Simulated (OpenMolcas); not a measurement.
# Mn³⁺ among point charges: CASSCF and CASPT2 levels and susceptibility

How does a field of 6 point charges split the states of Mn³⁺, and what χT follows?

Method: state-averaged CASSCF and CASPT2, spin-orbit coupling by RASSI with atomic mean-field integrals. Code: OpenMolcas 26.06.

**1. The system**

- Species: Mn³⁺ (manganese, Z = 25, 22 electrons)
- Basis: ANO-RCC-VTZP [6s5p3d2f1g], 59 functions
- Scalar Hamiltonian: DKH2, point nucleus
- Inactive shells: 1s 2s 2p 3s 3p
- Active space: 4 electrons in 5 orbitals (3d)
- Some configurations of this space: 3d4
- Orbitals: optimised for each spin and parity, averaged over all roots

The outer shells:

3d4
```
3d [↑ ][↑ ][↑ ][↑ ][  ]
```

The ion sits among 6 point charges of -0.5 e arranged as a tetragonal octahedron (D4h), 2.1 Å from the ion, with the axial distance 1.848 Å.

Each step is its own input file, run in one work folder so that later steps find the files of earlier ones. Labels, J, g values, rates, χT and fits are worked out afterwards by a script from the matrices that RASSI stores. The input lists half of the charges; inversion (Group=XYZ) makes the rest.

**2. Basis and integrals**

a.inp

```
&GATEWAY
Coord
1

Mn 0.0 0.0 0.0
Basis=ANO-RCC-VTZP
Group=XYZ
NoMove
AngMom=0.0 0.0 0.0
AMFI
XField
3 Angstrom 0
2.100000 0.000000 0.000000 -0.500000
0.000000 2.100000 0.000000 -0.500000
0.000000 0.000000 1.848000 -0.500000
&SEWARD
```

What it wrote:

```text
Basis set label: MN.ANO-RCC...6S5P3D2F1G.

      Electronic valence basis set:
      ------------------
      Associated Effective Charge  25.000000 au
      Associated Actual Charge     25.000000 au
      Nuclear Model: Point charge

      Shell  nPrim  nBasis  Cartesian Spherical Contaminant
         s      21       6        X
         p      15       5        X
         d      10       3                 X
         f       6       2                 X
         g       4       1                 X
                  Relativistic Douglas-Kroll-Hess integrals:
                    - DKH order of Hamiltonian: 2
                    - DKH order of Properties : 0
                  Atomic mean-field integrals
```

**3. Reference wave functions, quintets of even parity, 5 roots**

a.inp

```
&RASSCF
FileOrb=start.orb
Symmetry=1
Spin=5
nActEl=4 0 0
Inactive=3 6
Ras2=5 0
CIRoot=5 5 1
SDav=5
CIMx=300
Iter=120 100
PrWF=0.3
OrbListing=Nothing
MaxOrb=0
>>> COPY $Project.JobIph JOB001
```

start.orb holds the contracted functions of the basis, ordered by shell, or the orbitals of the step before.

What it wrote, cut to the lines that bear on the results:

```text
[...]
      Number of active orbitals                  5
[...]
      Spin quantum number                      2.0
[...]
      Active orbitals                            5   0
[...]
      Number of CSFs                             5
      Number of root(s) required                 5
[...]
      Convergence after  8 iterations
[...]
      Natural orbitals and occupation numbers for root  1
      sym 1:   1.000000   1.000000   0.000000   1.000000   1.000000
      Natural orbitals and occupation numbers for root  2
      sym 1:   1.000000   0.000000   1.000000   1.000000   1.000000
      Natural orbitals and occupation numbers for root  3
      sym 1:   1.000000   1.000000   1.000000   0.000000   1.000000
::    RASSCF root number  1 Total energy:  -1157.78574530
::    RASSCF root number  2 Total energy:  -1157.77985465
::    RASSCF root number  3 Total energy:  -1157.77985465
::    RASSCF root number  4 Total energy:  -1157.77985256
::    RASSCF root number  5 Total energy:  -1157.77670180
```

**4. Reference wave functions, triplets of even parity, 45 roots**

a.inp

```
&RASSCF
FileOrb=start.orb
Symmetry=1
Spin=3
nActEl=4 0 0
Inactive=3 6
Ras2=5 0
CIRoot=45 45 1
SDav=45
CIMx=300
Iter=120 100
PrWF=0.3
OrbListing=Nothing
MaxOrb=0
>>> COPY $Project.JobIph JOB002
```

What it wrote, cut to the lines that bear on the results:

```text
[...]
      Number of active orbitals                  5
[...]
      Spin quantum number                      1.0
[...]
      Active orbitals                            5   0
[...]
      Number of CSFs                            45
      Number of root(s) required                45
[...]
      Convergence after  7 iterations
[...]
      Natural orbitals and occupation numbers for root  1
      sym 1:   1.211281   0.996131   0.302359   0.494098   0.996131
      Natural orbitals and occupation numbers for root  2
      sym 1:   0.919811   1.034162   0.248755   0.571670   1.225602
      Natural orbitals and occupation numbers for root  3
      sym 1:   0.919811   1.225602   0.248755   0.571670   1.034162
::    RASSCF root number  1 Total energy:  -1157.67768309
::    RASSCF root number  2 Total energy:  -1157.67715545
::    RASSCF root number  3 Total energy:  -1157.67715545
[...]
::    RASSCF root number 27 Total energy:  -1157.64633911
::    RASSCF root number 28 Total energy:  -1157.64408233
::    RASSCF root number 29 Total energy:  -1157.64306003
::    RASSCF root number 30 Total energy:  -1157.64306003
```

**5. Reference wave functions, singlets of even parity, 50 roots**

a.inp

```
&RASSCF
FileOrb=start.orb
Symmetry=1
Spin=1
nActEl=4 0 0
Inactive=3 6
Ras2=5 0
CIRoot=50 50 1
SDav=50
CIMx=300
Iter=120 100
PrWF=0.3
OrbListing=Nothing
MaxOrb=0
>>> COPY $Project.JobIph JOB003
```

What it wrote, cut to the lines that bear on the results:

```text
[...]
      Number of active orbitals                  5
[...]
      Spin quantum number                      0.0
[...]
      Active orbitals                            5   0
[...]
      Number of CSFs                            50
      Number of root(s) required                50
[...]
      Convergence after  7 iterations
[...]
      Natural orbitals and occupation numbers for root  1
      sym 1:   1.143578   0.999815   0.006992   0.849799   0.999815
      Natural orbitals and occupation numbers for root  2
      sym 1:   1.138001   0.999934   0.012254   0.849877   0.999934
      Natural orbitals and occupation numbers for root  3
      sym 1:   0.404355   1.234154   0.313482   0.813856   1.234154
::    RASSCF root number  1 Total energy:  -1157.62695214
::    RASSCF root number  2 Total energy:  -1157.62694818
::    RASSCF root number  3 Total energy:  -1157.62369605
[...]
::    RASSCF root number 27 Total energy:  -1157.56829390
::    RASSCF root number 28 Total energy:  -1157.56829390
::    RASSCF root number 29 Total energy:  -1157.54214384
::    RASSCF root number 30 Total energy:  -1157.54214384
```

**6. RASSI: spin-orbit coupling between the states**

a.inp

```
&RASSI
NrOfJobIphs=3 5 45 50
1 2 3 4 5
1 2 3 4 5 6 7 8 9 10 11 12 13 14 15 16 17 18 19 20 21 22 23 24 25 26 27
28 29 30 31 32 33 34 35 36 37 38 39 40 41 42 43 44 45
1 2 3 4 5 6 7 8 9 10 11 12 13 14 15 16 17 18 19 20 21 22 23 24 25 26 27
28 29 30 31 32 33 34 35 36 37 38 39 40 41 42 43 44 45 46 47 48 49 50
IphNames
JOB001
JOB002
JOB003
EJob
SpinOrbit
DIPRint=1.0
SOCoupling=1000.0
Subsets=2
Property=9
'ANGMOM' 1 'ANGMOM' 2 'ANGMOM' 3 'MLTPL  1' 1 'MLTPL  1' 2 'MLTPL  1' 3
'AMFI' 1 'AMFI' 2 'AMFI' 3
SOProperty=3
'ANGMOM' 1 'ANGMOM' 2 'ANGMOM' 3
```

What it wrote, cut to the lines that bear on the results:

```text
SPIN-FREE ENERGIES:
  (Shifted by EMIN (a.u.) =      -1157.7857452972)
 SF State       Relative EMIN(au)   Rel lowest level(eV)    D:o, cm**(-1)      L_eff
     1             0.0000000000        0.0000000000              0.0000         2.0
     2             0.0058906497        0.1602927438           1292.8482         2.0
     3             0.0058906497        0.1602927438           1292.8482         2.0
     4             0.0058927365        0.1603495282           1293.3062         2.0
     5             0.0090434965        0.2460860757           1984.8181         2.0
     6             0.1080622110        2.9405225621          23716.9139         4.9
     7             0.1085898521        2.9548804068          23832.7178         4.9
     8             0.1085898521        2.9548804068          23832.7178         4.9
     9             0.1087003031        2.9578859340          23856.9590         5.0
    10             0.1106453555        3.0108135045          24283.8486         5.0
[...]
Eigenvalues of complex Hamiltonian:
   -----------------------------------
  (Shifted by EMIN (a.u.) =      -1157.7857452972)
 SO State       Relative EMIN(au)   Rel lowest level(eV)    D:o, cm**(-1)     J-value
     1            -0.0006677660        0.0000000000              0.0000         2.2
     2            -0.0005627674        0.0028571565             23.0445         2.1
     3            -0.0005627674        0.0028571565             23.0445         2.1
     4            -0.0002376282        0.0117046456             94.4043         2.1
     5            -0.0002356742        0.0117578161             94.8332         2.1
     6             0.0043734401        0.1371782058           1106.4168         1.2
     7             0.0045900078        0.1430713125           1153.9480         1.6
     8             0.0047898399        0.1485090218           1197.8060         1.7
     9             0.0047898399        0.1485090218           1197.8060         1.7
    10             0.0050542323        0.1557035038           1255.8335         1.7
    11             0.0052062568        0.1598403014           1289.1990         2.5
[...]
```

These steps: 34 s of run time, 1 thread, shared host.

States without spin-orbit coupling:

```csv
state,degeneracy,E (cm-1),free-ion L (%)
5A1,1,0,D (100)
5E,2,1293,D (100)
5B1,1,1293,D (100)
5B2,1,1985,D (100)
3A2,1,23717,H (96)
3E,2,23833,H (96)
3A1,1,23857,H (99)
3B1,1,24284,H (99)
3E,2,24541,H (98)
3B2,1,24655,H (96)
3E,2,24925,H (96)
3A2,1,25010,H (94)
3A2,1,26809,P (65)
3E,2,27026,P (84)
3B1,1,27552,F (99)
3E,2,27875,F (97)
3B2,1,27913,F (96)
3E,2,28434,F (85)
3A2,1,28738,F (69)
3A1,1,29952,G (99)
3E,2,30351,G (96)
3A2,1,30557,G (97)
3A1,1,30568,G (98)
3B1,1,30596,G (100)
```

With spin-orbit coupling:

```tsv
E (cm-1)	Degeneracy	Label	2S+1	g
0.0	1	A1	5	
23.0	2	E	5	0.00 0.00 3.99
94.4	1	B1	5	
94.8	1	B2	5	
1106	1	A2	5	
1154	1	A1	5	
1198	2	E	5	0.00 0.00 0.46
1256	1	B1	5	
1289	2	E	5	0.00 0.00 4.70
1473	1	A2	5	
1474	1	B2	5	
1520	2	E	5	0.00 0.00 5.90
1542	1	A1	5	
1683	2	E	5	0.00 0.00 3.33
1724	1	B1	5	
2196	1	B2	5	
2222	2	E	5	0.00 0.00 5.93
2281	1	A2	5	
2282	1	A1	5	
23697	2	E	3	0.00 0.00 3.50
23751	1	A1	3	
23811	1	B2	3	
23852	1	B1	3	
23876	1	A2	3
```

The table of states holds 24 of 76 computed; the rest, higher up, is left out. Principal g values are given for doublets only; a zero marks a field direction without first-order Zeeman splitting.

Powder χT (cm³ K/mol): 0.23 at 2 K, 0.57 at 5 K, 1.06 at 10 K, 1.54 at 20 K, 1.90 at 50 K, 2.11 at 100 K, 2.21 at 150 K, 2.28 at 200 K, 2.33 at 250 K, 2.38 at 300 K.

**7. CASPT2: IPEA 0.25, imaginary shift 0.1 (closed shells correlated: 3s 3p)**

a.inp

```
>>> COPY JOB001 $Project.JobIph
&CASPT2
Multistate=5 1 2 3 4 5
NoMult
Frozen=2 3
IPEA=0.25
Imaginary=0.1
MaxIter=60
WThr=0.0 0.3 0.05
PrWF=0.5
NoMix
>>> COPY JOB002 $Project.JobIph
&CASPT2
Multistate=45 1 2 3 4 5 6 7 8 9 10 11 12 13 14 15 16 17 18 19 20 21 22
23 24 25 26 27 28 29 30 31 32 33 34 35 36 37 38 39 40 41 42 43 44 45
NoMult
Frozen=2 3
IPEA=0.25
Imaginary=0.1
MaxIter=60
WThr=0.0 0.3 0.05
PrWF=0.5
NoMix
>>> COPY JOB003 $Project.JobIph
&CASPT2
Multistate=50 1 2 3 4 5 6 7 8 9 10 11 12 13 14 15 16 17 18 19 20 21 22
23 24 25 26 27 28 29 30 31 32 33 34 35 36 37 38 39 40 41 42 43 44 45 46
47 48 49 50
NoMult
Frozen=2 3
IPEA=0.25
Imaginary=0.1
MaxIter=60
WThr=0.0 0.3 0.05
PrWF=0.5
NoMix
```

What it wrote, cut to the lines that bear on the results:

```text
[...]
      Active orbitals                            5   0
[...]
      E2 (Variational):          -0.3680928938
      Total energy:           -1158.1538381910
[...]
::    CASPT2 Root  1     Total energy:  -1158.15383819
::    CASPT2 Root  2     Total energy:  -1158.14818339
[...]
::    CASPT2 Root 27     Total energy:  -1157.96299885
::    CASPT2 Root 28     Total energy:  -1157.96299885
::    CASPT2 Root 29     Total energy:  -1157.94318957
::    CASPT2 Root 30     Total energy:  -1157.94318957
```

This run: 16 s of run time, 1 thread, shared host.

SS-CASPT2: lowest energy less the reference's lowest, -0.3681 hartree; reference weights 0.940 to 0.957.

States without spin-orbit coupling:

```
state  degeneracy  E (cm-1)  free-ion L (%)
  5A1           1         0         D (100)
   5E           2      1242         D (100)
  5B1           1      1302         D (100)
  5B2           1      2020         D (100)
  3A1           1     21786          H (99)
  3A2           1     21808          H (96)
   3E           2     21999          H (96)
  3B1           1     22183          H (99)
   3E           2     22427          H (98)
  3B2           1     22466          H (96)
   3E           2     22602          P (84)
  3A2           1     22621          P (65)
  3A2           1     22704          H (94)
   3E           2     22737          H (96)
  3B1           1     23587          F (99)
   3E           2     23759          F (97)
  3B2           1     24045          F (96)
   3E           2     24836          F (85)
  3A2           1     25541          F (69)
  3A1           1     26172          G (99)
   3E           2     26505          G (96)
  3A2           1     26606          G (97)
  3A1           1     26681          G (98)
  3B1           1     26843         G (100)
```

With spin-orbit coupling:

```csv
E (cm-1),Degeneracy,Label,2S+1,g
0,1,A1,5,
24,2,E,5,0.00 0.00 3.99
99,1,B1,5,
100,1,B2,5,
1100,1,A2,5,
1150,1,A1,5,
1180,2,E,5,0.00 0.00 1.68
1250,1,B1,5,
1260,2,E,5,0.00 0.00 3.72
1440,1,B2,5,
1460,1,A2,5,
1480,2,E,5,0.00 0.00 6.47
1520,1,A1,5,
1660,2,E,5,0.00 0.00 3.07
1700,1,B1,5,
2230,1,B2,5,
2260,2,E,5,0.00 0.00 5.85
2320,1,A2,5,
2320,1,A1,5,
21700,1,A1,3,
21740,2,E,3,0.00 0.00 4.06
21830,1,A2,3,
21870,1,A1,3,
21940,1,B2,3,
```

Powder χT (cm³ K/mol): 0.21 at 2 K, 0.53 at 5 K, 1.01 at 10 K, 1.49 at 20 K, 1.86 at 50 K, 2.07 at 100 K, 2.17 at 150 K, 2.25 at 200 K, 2.31 at 250 K, 2.36 at 300 K.

**8. The methods side by side**

A. CASSCF
B. SS-CASPT2, IPEA 0.25, imaginary shift 0.1 (closed shells correlated: 3s 3p)

| method | ground state | first state of that spin (cm-1) | first gap with spin-orbit (cm-1) | χT at 300 K |
| --- | --- | --- | --- | --- |
| A | 5A1 | 5E 1293 | 23.0 | 2.38 |
| B | 5A1 | 5E 1242 | 24.2 | 2.36 |

**9. Results**

| quantity | value |
| --- | --- |
| method | SS-CASPT2, IPEA 0.25, imaginary shift 0.1 (closed shells correlated: 3s 3p) |
| spin-free ground state | 5A1, 1-fold in its orbital part |
| first state of the same spin within the active space | 5E at 1240 cm⁻¹ |
| lowest level | 1-fold A1 |
| next level | 24.2 cm⁻¹ |
| χT at 300 K | 2.36 cm³ K/mol |
| effective moment at 300 K | 4.34 μB |

Cost by method:

```csv
method,time of its own steps,time with the reference
A. CASSCF,34 s,34 s
"B. SS-CASPT2, IPEA 0.25, imaginary shift 0.1, +3s 3p",16 s,49 s
```

Times are of one thread on a shared host.

In words: The spin-free ground state (5A1) comes to 100 % from free-ion D terms and keeps the highest spin of the shell. χT at 300 K is 2.36, against 3.01 cm³ K/mol for the spin alone, so spin-orbit coupling lowers it. An active space of the d shell alone favours high spin; real ions in strong fields can be low spin. The field of point charges can differ much from that of real complexes. With metal d orbitals alone active, the gaps between spin states are rough; where two lie within a few thousand cm-1, their order is open. This is an electrostatic model: the charges have no orbitals.

Of two timed runs behind this, the shorter needed 16 s of wall time and the longer 34 s, on one thread (processor not recorded).
